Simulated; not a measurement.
# Ga: single points about a listed cell, part 2 of 2

A set of self-consistent runs on Ga under random distortions, further strains and shifts, distortions that keep the symmetry, other functionals, to map its energy surface near the listed cell.

DFT PBE, scalar-relativistic, plane waves, PAW. The steps go on from the part before.

### Step 6. A distortion of lower symmetry

The change: strain xx, yy, zz, yz, xz, xy = -2.7, -3.7, -2.8, +0.0, -2.0, +0.0 %.

The input, input.yaml:

```yaml
crystal:
  lattice:
    - [-1.41016656, 1.35248724, 2.1948909]
    - [1.32100656, -1.35248724, 2.1387309]
    - [1.41016656, 1.35248724, -2.1948909]
  atoms:
    - { symbol: Ga, position: [0.0, 0.0, 0.0] }
basis:
  ecutwfc: 420
kpoints:
  mp_grid: { grid: [18, 18, 18] }
hamiltonian:
  xc: pbe
scf:
  occupations: { method: gaussian, width: 0.1 }
output:
  forces: true
  stress: true
  eigenvalues: true
  populations: true
```

The run is started by

```bash
dft run input.yaml --threads 1 --pin off --max-ram 1331MiB --backend cpu --events-out ev --progress --plain --runs-dir out
```

What it wrote:

```text
Warning: RAYON_NUM_THREADS=1 ignored (pool sized by the plan → 1); use --threads N
Engine: dft, x86_64-unknown-linux-gnu
Pseudopotentials: kind: paw
Pseudopotential: Ga, paw, valence charge 13, recommended cutoff 420 eV (normal), Ga.paw
Functional definition: PBE
  parameter kappa = 0.804
  parameter beta = 0.06672455060314922
  exchange = pbe_x(kappa = kappa, mu = beta*pi^2/3)
  correlation = pbe_c(beta = beta)
Crystal: 1 atoms, lattice volume = 16.001 Å³
Basis set: ecut = 420 eV, 313 PW (Γ), exchange–correlation on 40×40×40 points (8 copies of the dense FFT grid, shifted against one another)
Bands: 11, of which v1, the nominal top of the filled ones, is band 7 counted from 1 (6 counted from 0)
Symmetry: 4 space group operations
Space group: C2/m (ITA 12), of the structure as read, at distance tolerance 2.5e-5 Å
k-points: 1550 of 5832
Non-local potential: Ga, projectors of the file, l = 0: 2, l = 1: 2, l = 2: 3, l = 3: 1
PAW form: soft (Blöchl's): semilocal exchange-correlation on the pseudo side does not see the compensation charge
PAW one-centre angular grid: Ga, 590 points (default); XC on 64 Gauss nodes
Initial density: superposition of atomic densities (neutral atoms: chi_scale 0, normalization atom), corrected by the library's trained network
Initial wavefunctions: pseudopotential atomic-orbital guess
Functional: x = pbe(κ = 0.804, μ = 0.2195149727645171), c = pbe(β = 0.06672455060314922)
SCF iter   1: F=—  HF=-3782.904658 eV  |F-HF|=—  |Δ(HF+E_count)|=         —  Δρ=9.47e-4  dr2=6.76e-5  ethr=1.77e-3  ⟨swp⟩=5.0  Hψ=101644  notcnv=0
preconditioner: auto → none  [metal: Δε(μ)=0.009 eV  Ē_g=22.785 eV  σ=0.100 eV  W_gap=0.05  n_scr=0 (ndim 8)  ℏωp=33.5 eV  f_vac=0.000  D(μ)=0.39/eV (n_scr^D=0)]
SCF iter   2: F=—  HF=-3782.904579 eV  |F-HF|=—  |Δ(HF+E_count)|=   7.90e-5  Δρ=8.40e-4  dr2=3.81e-5  ethr=5.20e-7  ⟨swp⟩=2.0  Hψ=38916  notcnv=0
SCF iter   3: F=—  HF=-3782.904566 eV  |F-HF|=—  |Δ(HF+E_count)|=   1.28e-5  Δρ=4.69e-4  dr2=8.89e-6  ethr=2.93e-7  ⟨swp⟩=2.0  Hψ=24112  notcnv=0
SCF iter   4: F=—  HF=-3782.904583 eV  |F-HF|=—  |Δ(HF+E_count)|=   1.72e-5  Δρ=1.49e-4  dr2=1.60e-6  ethr=6.84e-8  ⟨swp⟩=2.0  Hψ=26424  notcnv=0
SCF iter   5: F=—  HF=-3782.904585 eV  |F-HF|=—  |Δ(HF+E_count)|=   2.40e-6  Δρ=6.12e-5  dr2=3.53e-7  ethr=1.23e-8  ⟨swp⟩=3.0  Hψ=26308  notcnv=0
SCF iter   6: F=-3782.904585 eV  HF=-3782.904585 eV  |F-HF|=8.41e-8  |Δ(HF+E_count)|=   1.75e-7  Δρ=2.47e-5  dr2=5.10e-8  ethr=7.69e-10  ⟨swp⟩=5.6  Hψ=79729  notcnv=0
SCF 1 converged in 6 iterations: F = -3782.904585 eV  dr2 = 5.10e-8
SCF converged after 6 iterations
Free energy (F): -3782.904585 eV
Harris-Foulkes:  -3782.904585 eV  (|F-HF|=8.41e-8)
Internal energy: -3782.902650 eV  (E = F + TS)
E sigma→0 (E₀):  -3782.903617 eV
Entropy (-TS):   -0.001936 eV (-1.936 meV/atom)
Fermi energy:    12.160927 eV
--- Per-component energies (eV) ---
  E_band       = -6.875165
  E_kinetic    = 116.573515
  E_local      = -1663.452567  (includes V_loc(G=0)·N_el)
  E_nonlocal   = 422.443151
  E_hartree    = 791.401136
  E_xc         = -70.415257
  E_vxc        = -59.563063  (∫ρ·V_xc dr)
  E_paw        = -1985.586864  (= ΣΔE_a)
  E_vpaw       = -405.665512  (= ΣTr[D̂ρ^β])
  E_aug_tail   = -0.000123  (compensation charges beyond the density's cutoff)
  E_ewald      = -1393.865641
  E_smearing   = -0.001936  (= −TS)
  E_closure    = 0.000000  (closes the sum)
  Σ components = -3782.904585   (vs F -3782.904585, Δ=0.00e0)
--- Forces (eV/Å), atoms counted from 1 ---
  atom   1  Ga     0.00000000     0.00000000     0.00000000
  max |Σ_I F_I| component: 3.08e-33 eV/Å
--- Stress (GPa, compression-positive) ---
       12.151303       0.000000       0.732458
        0.000000      13.842725       0.000000
        0.732458       0.000000      11.169592
  P = ⅓ Tr σ = 12.3879 GPa (123.879 kbar)
--- Band table (eV; the first three rows and the last of 1550) ---
  k-point 0: bands = ["-3.0721", "-2.9106", "-2.8933", "-2.8591", "-2.6917", "-0.2714", "25.4671", "26.4829", "26.8727", "28.7290", "29.2632"]
  k-point 1: bands = ["-3.0573", "-2.9127", "-2.8919", "-2.8554", "-2.6994", "-0.1429", "24.5676", "25.6505", "26.0757", "27.7189", "30.0445"]
  k-point 2: bands = ["-3.0144", "-2.9330", "-2.8748", "-2.8457", "-2.7220", "0.2458", "22.9323", "24.1037", "24.8110", "26.1263", "31.6775"]
  k-point 1549: bands = ["-3.2515", "-3.1598", "-2.6204", "-2.6055", "-2.5921", "7.9687", "8.2875", "18.9962", "19.3542", "22.3143", "23.6259"]
--- Löwdin populations: 1 site ---
  site symbol       q [e]
     0     Ga     12.9750
  spilling = 0.001923 (of n_electrons = 13.000000)
```

Wall time 41 s (1 thread of an x86-64 CPU, shared host); peak memory 0.57 GiB.

Site by site:

```csv
atom,Löwdin electrons
Ga1,12.97
```

### Step 7. A change within the space group

Against the listed cell: strain xx, yy, zz, yz, xz, xy = +6.1, +6.1, +0.1, +0.0, +0.0, +0.0 %.

The input, input.yaml:

```yaml
crystal:
  lattice:
    - [-1.48923684, 1.48923684, 2.23058259]
    - [1.48923684, -1.48923684, 2.23058259]
    - [1.48923684, 1.48923684, -2.23058259]
  atoms:
    - { symbol: Ga, position: [0.0, 0.0, 0.0] }
basis:
  ecutwfc: 420
kpoints:
  mp_grid: { grid: [20, 20, 20] }
hamiltonian:
  xc: pbe
scf:
  occupations: { method: gaussian, width: 0.1 }
output:
  forces: true
  stress: true
  eigenvalues: true
```

The run is started by

```bash
dft run input.yaml --threads 1 --pin off --max-ram 1331MiB --backend cpu --events-out ev --progress --plain --runs-dir out
```

What it wrote:

```text
Warning: RAYON_NUM_THREADS=1 ignored (pool sized by the plan → 1); use --threads N
Engine: dft, x86_64-unknown-linux-gnu
Pseudopotentials: kind: paw
Pseudopotential: Ga, paw, valence charge 13, recommended cutoff 420 eV (normal), Ga.paw
Functional definition: PBE
  parameter kappa = 0.804
  parameter beta = 0.06672455060314922
  exchange = pbe_x(kappa = kappa, mu = beta*pi^2/3)
  correlation = pbe_c(beta = beta)
Crystal: 1 atoms, lattice volume = 19.788 Å³
Basis set: ecut = 420 eV, 371 PW (Γ), exchange–correlation on 48×48×48 points (8 copies of the dense FFT grid, shifted against one another)
Bands: 11, of which v1, the nominal top of the filled ones, is band 7 counted from 1 (6 counted from 0)
Symmetry: 16 space group operations
Space group: I4/mmm (ITA 139), of the structure as read, at distance tolerance 2.7e-5 Å
k-points: 641 of 8000
Non-local potential: Ga, projectors of the file, l = 0: 2, l = 1: 2, l = 2: 3, l = 3: 1
PAW form: soft (Blöchl's): semilocal exchange-correlation on the pseudo side does not see the compensation charge
PAW one-centre angular grid: Ga, 590 points (default); XC on 64 Gauss nodes
Initial density: superposition of atomic densities (neutral atoms: chi_scale 0, normalization atom), corrected by the library's trained network
Initial wavefunctions: pseudopotential atomic-orbital guess
Functional: x = pbe(κ = 0.804, μ = 0.2195149727645171), c = pbe(β = 0.06672455060314922)
SCF iter   1: F=—  HF=-3782.994435 eV  |F-HF|=—  |Δ(HF+E_count)|=         —  Δρ=1.43e-3  dr2=1.44e-4  ethr=1.77e-3  ⟨swp⟩=5.0  Hψ=41991  notcnv=0
preconditioner: auto → none  [metal: Δε(μ)=0.016 eV  Ē_g=21.165 eV  σ=0.100 eV  W_gap=0.09  n_scr=8 (ndim 8)  ℏωp=30.1 eV  f_vac=0.000  D(μ)=0.45/eV (n_scr^D=0)  sad-step TF]
SCF iter   2: F=—  HF=-3782.994287 eV  |F-HF|=—  |Δ(HF+E_count)|=   1.48e-4  Δρ=6.69e-4  dr2=5.42e-5  ethr=1.10e-6  ⟨swp⟩=1.9  Hψ=14056  notcnv=0
SCF iter   3: F=—  HF=-3782.994314 eV  |F-HF|=—  |Δ(HF+E_count)|=   2.72e-5  Δρ=4.92e-4  dr2=2.19e-5  ethr=4.17e-7  ⟨swp⟩=2.0  Hψ=10916  notcnv=0  defer=1
SCF iter   4: F=—  HF=-3782.994296 eV  |F-HF|=—  |Δ(HF+E_count)|=   1.83e-5  Δρ=9.33e-5  dr2=9.81e-7  ethr=1.68e-7  ⟨swp⟩=2.0  Hψ=9987  notcnv=0
iter 5 did not close the SCF: its close was put off for the readings that it lacked (scf_convergence_deferred on its scf_iter line)
SCF iter   5: F=-3782.994295 eV  HF=-3782.994296 eV  |F-HF|=7.70e-8  |Δ(HF+E_count)|=   3.45e-7  Δρ=2.50e-5  dr2=5.54e-8  ethr=7.54e-9  ⟨swp⟩=2.0  Hψ=10785  notcnv=0
SCF iter   6: F=-3782.994295 eV  HF=-3782.994295 eV  |F-HF|=1.92e-8  |Δ(HF+E_count)|=   1.23e-8  Δρ=1.06e-5  dr2=1.21e-8  ethr=4.26e-10  ⟨swp⟩=3.0  Hψ=26874  notcnv=0
SCF 1 converged in 6 iterations: F = -3782.994295 eV  dr2 = 1.21e-8
SCF converged after 6 iterations
Free energy (F): -3782.994295 eV
Harris-Foulkes:  -3782.994295 eV  (|F-HF|=1.92e-8)
Internal energy: -3782.992053 eV  (E = F + TS)
E sigma→0 (E₀):  -3782.993174 eV
Entropy (-TS):   -0.002242 eV (-2.242 meV/atom)
Fermi energy:    9.101215 eV
--- Per-component energies (eV) ---
  E_band       = -42.433558
  E_kinetic    = 114.083957
  E_local      = -1815.399028  (includes V_loc(G=0)·N_el)
  E_nonlocal   = 422.067004
  E_hartree    = 849.997338
  E_xc         = -69.150757
  E_vxc        = -57.785934  (∫ρ·V_xc dr)
  E_paw        = -1985.370918  (= ΣΔE_a)
  E_vpaw       = -405.400626  (= ΣTr[D̂ρ^β])
  E_aug_tail   = -0.000110  (compensation charges beyond the density's cutoff)
  E_ewald      = -1299.219539
  E_smearing   = -0.002242  (= −TS)
  E_closure    = -0.000000  (closes the sum)
  Σ components = -3782.994295   (vs F -3782.994295, Δ=0.00e0)
--- Forces (eV/Å), atoms counted from 1 ---
  atom   1  Ga    -0.00000000     0.00000000     0.00000000
  max |Σ_I F_I| component: 9.86e-32 eV/Å
--- Stress (GPa, compression-positive) ---
       -1.795602      -0.000000      -0.000000
       -0.000000      -1.795602       0.000000
       -0.000000       0.000000      -2.010116
  P = ⅓ Tr σ = -1.8671 GPa (-18.671 kbar)
--- Band table (eV; the first three rows and the last of 641) ---
  k-point 0: bands = ["-5.7769", "-5.7305", "-5.7305", "-5.6669", "-5.6150", "-1.5860", "20.7833", "20.7833", "20.8473", "24.4319", "24.7090"]
  k-point 1: bands = ["-5.7707", "-5.7342", "-5.7263", "-5.6654", "-5.6177", "-1.5003", "20.1772", "20.3118", "20.4704", "23.2497", "25.1757"]
  k-point 2: bands = ["-5.7525", "-5.7450", "-5.7140", "-5.6630", "-5.6242", "-1.2426", "19.0158", "19.2349", "19.6939", "21.9324", "26.7142"]
  k-point 640: bands = ["-5.8992", "-5.8420", "-5.5489", "-5.5301", "-5.5301", "5.9377", "6.3015", "14.5090", "14.5090", "17.8116", "18.0383"]
```

It took 17 s on 1 thread of an x86-64 CPU, shared host; peak memory 0.44 GiB.

### Step 8. Another functional, on a distorted cell: LDA

Against the listed cell: strain xx, yy, zz, yz, xz, xy = +5.8, +5.8, -0.2, +0.0, +0.0, +0.0 %.

The input, input.yaml:

```yaml
crystal:
  lattice:
    - [-1.48574088, 1.48574088, 2.22503238]
    - [1.48574088, -1.48574088, 2.22503238]
    - [1.48574088, 1.48574088, -2.22503238]
  atoms:
    - { symbol: Ga, position: [0.0, 0.0, 0.0] }
basis:
  ecutwfc: 420
kpoints:
  mp_grid: { grid: [20, 20, 20] }
hamiltonian:
  xc: lda
scf:
  occupations: { method: gaussian, width: 0.1 }
output:
  forces: true
  stress: true
  eigenvalues: true
  populations: true
```

The run is started by

```bash
dft run input.yaml --threads 1 --pin off --max-ram 1331MiB --backend cpu --events-out ev --progress --plain --runs-dir out
```

What it wrote:

```text
Warning: RAYON_NUM_THREADS=1 ignored (pool sized by the plan → 1); use --threads N
Engine: dft, x86_64-unknown-linux-gnu
Pseudopotentials: kind: paw
Pseudopotential: Ga, paw, valence charge 13, recommended cutoff 420 eV (normal), Ga.paw
Functional definition: SPW92
  exchange = slater_x
  correlation = pw_c
Crystal: 1 atoms, lattice volume = 19.646 Å³
Basis set: ecut = 420 eV, 371 PW (Γ)
Bands: 11, of which v1, the nominal top of the filled ones, is band 7 counted from 1 (6 counted from 0)
Symmetry: 16 space group operations
Space group: I4/mmm (ITA 139), of the structure as read, at distance tolerance 2.7e-5 Å
k-points: 641 of 8000
Non-local potential: Ga, projectors of the file, l = 0: 2, l = 1: 2, l = 2: 3, l = 3: 1
PAW form: soft (Blöchl's): semilocal exchange-correlation on the pseudo side does not see the compensation charge
PAW frozen core: Ga, regenerated for the run's functional, and the local potential with it (the file was generated under x = pbe(κ = 0.804, μ = 0.2195149727645171), c = pbe(β = 0.06672455060314922))
PAW one-centre angular grid: Ga, 590 points (default); XC on 64 Gauss nodes
Initial density: superposition of atomic densities (neutral atoms: chi_scale 0, normalization atom), corrected by the library's trained network
Initial wavefunctions: pseudopotential atomic-orbital guess
Functional: x = slater, c = lda
SCF iter   1: F=—  HF=-3706.877405 eV  |F-HF|=—  |Δ(HF+E_count)|=         —  Δρ=4.67e-3  dr2=1.54e-3  ethr=1.77e-3  ⟨swp⟩=5.0  Hψ=42300  notcnv=0
preconditioner: auto → none  [metal: Δε(μ)=0.005 eV  Ē_g=21.249 eV  σ=0.100 eV  W_gap=0.03  n_scr=8 (ndim 8)  ℏωp=30.2 eV  f_vac=0.000  D(μ)=0.44/eV (n_scr^D=0)  sad-step TF]
SCF iter   2: F=—  HF=-3706.876744 eV  |F-HF|=—  |Δ(HF+E_count)|=   6.61e-4  Δρ=2.41e-3  dr2=5.19e-4  ethr=1.19e-5  ⟨swp⟩=2.1  Hψ=15570  notcnv=0
SCF iter   3: F=—  HF=-3706.876638 eV  |F-HF|=—  |Δ(HF+E_count)|=   1.06e-4  Δρ=7.23e-4  dr2=3.75e-5  ethr=3.99e-6  ⟨swp⟩=2.0  Hψ=9538  notcnv=0
SCF iter   4: F=—  HF=-3706.876613 eV  |F-HF|=—  |Δ(HF+E_count)|=   2.49e-5  Δρ=1.66e-4  dr2=2.28e-6  ethr=2.89e-7  ⟨swp⟩=2.0  Hψ=10204  notcnv=0
iter 5 did not close the SCF: its close was put off for the readings that it lacked (scf_convergence_deferred on its scf_iter line)
SCF iter   5: F=-3706.876612 eV  HF=-3706.876612 eV  |F-HF|=4.47e-8  |Δ(HF+E_count)|=   1.20e-6  Δρ=3.29e-5  dr2=6.54e-8  ethr=1.75e-8  ⟨swp⟩=2.0  Hψ=10605  notcnv=0
SCF iter   6: F=-3706.876612 eV  HF=-3706.876612 eV  |F-HF|=2.46e-10  |Δ(HF+E_count)|=   6.35e-8  Δρ=2.47e-6  dr2=4.65e-10  ethr=5.03e-10  ⟨swp⟩=3.2  Hψ=28303  notcnv=0
SCF 1 converged in 6 iterations: F = -3706.876612 eV  dr2 = 4.65e-10
SCF converged after 6 iterations
Free energy (F): -3706.876612 eV
Harris-Foulkes:  -3706.876612 eV  (|F-HF|=2.46e-10)
Internal energy: -3706.874423 eV  (E = F + TS)
E sigma→0 (E₀):  -3706.875518 eV
Entropy (-TS):   -0.002189 eV (-2.189 meV/atom)
Fermi energy:    8.825214 eV
--- Per-component energies (eV) ---
  E_band       = -46.694390
  E_kinetic    = 114.616096
  E_local      = -1814.200205  (includes V_loc(G=0)·N_el)
  E_nonlocal   = 423.686566
  E_hartree    = 847.598206
  E_xc         = -68.945678
  E_vxc        = -58.546174  (∫ρ·V_xc dr)
  E_paw        = -1909.019393  (= ΣΔE_a)
  E_vpaw       = -407.445858  (= ΣTr[D̂ρ^β])
  E_aug_tail   = -0.000124  (compensation charges beyond the density's cutoff)
  E_ewald      = -1302.338371
  E_core_change = 1.728480  (= ΣΔE_core)
  E_smearing   = -0.002189  (= −TS)
  E_closure    = -0.000000  (closes the sum)
  Σ components = -3706.876612   (vs F -3706.876612, Δ=0.00e0)
--- Forces (eV/Å), atoms counted from 1 ---
  atom   1  Ga    -0.00000000     0.00000000     0.00000000
  max |Σ_I F_I| component: 5.18e-31 eV/Å
--- Stress (GPa, compression-positive) ---
       -6.346763      -0.000000      -0.000000
       -0.000000      -6.346763       0.000000
       -0.000000       0.000000      -6.358757
  P = ⅓ Tr σ = -6.3508 GPa (-63.508 kbar)
--- Band table (eV; the first three rows and the last of 641) ---
  k-point 0: bands = ["-6.1151", "-6.0675", "-6.0675", "-6.0021", "-5.9497", "-1.9062", "20.4403", "20.4403", "20.4921", "24.2843", "24.6118"]
  k-point 1: bands = ["-6.1088", "-6.0712", "-6.0632", "-6.0006", "-5.9524", "-1.8203", "19.8570", "19.9792", "20.1334", "23.1459", "25.0048"]
  k-point 2: bands = ["-6.0903", "-6.0822", "-6.0506", "-5.9982", "-5.9590", "-1.5618", "18.7161", "18.9264", "19.3648", "21.8246", "26.5110"]
  k-point 640: bands = ["-6.2392", "-6.1799", "-5.8820", "-5.8628", "-5.8628", "5.6004", "6.0425", "14.2167", "14.2167", "17.6908", "17.8603"]
--- Löwdin populations: 1 site ---
  site symbol       q [e]
     0     Ga     12.9807
  spilling = 0.001482 (of n_electrons = 13.000000)
```

Wall time 21 s (1 thread of an x86-64 CPU, shared host); peak memory 0.43 GiB.

Per atom:

```csv
atom,Löwdin electrons
Ga1,12.98
```

### Step 9. Summary of results

This closing draws on all 2 parts.

```
step                                          case  energy (meV/atom)  pressure (GPa)  largest force (eV/Å)  gap on the mesh (eV)
   2          a distortion that keeps the symmetry               +0.0            -2.0                  0.00                  0.00
   3  another functional, on a distorted cell: LDA                n/a            -2.1                  0.00                  0.00
   4               a change within the space group               -4.2             1.7                  0.00                  0.00
   5        random moves and strain, cell strained              -7.9*             1.0                  0.00                  0.00
   6                a distortion of lower symmetry             +88.8*            12.4                  0.00                  0.00
   7               a change within the space group               -0.8            -1.9                  0.00                  0.00
   8  another functional, on a distorted cell: LDA                n/a            -6.4                  0.00                  0.00
```

Energies are counted from step 2, with the smearing taken to zero; a star marks another k mesh, which can shift energies by itself, so starred rows don't rank against the others. Other atoms or functionals have another zero of energy (n/a). A gap of 0.00 means none on the mesh at this level.

What this shows: With one atom in the cell, moving it shifts the whole crystal, so no force arises from that. The distorted cells of the listed formula and level show no gap on the mesh.
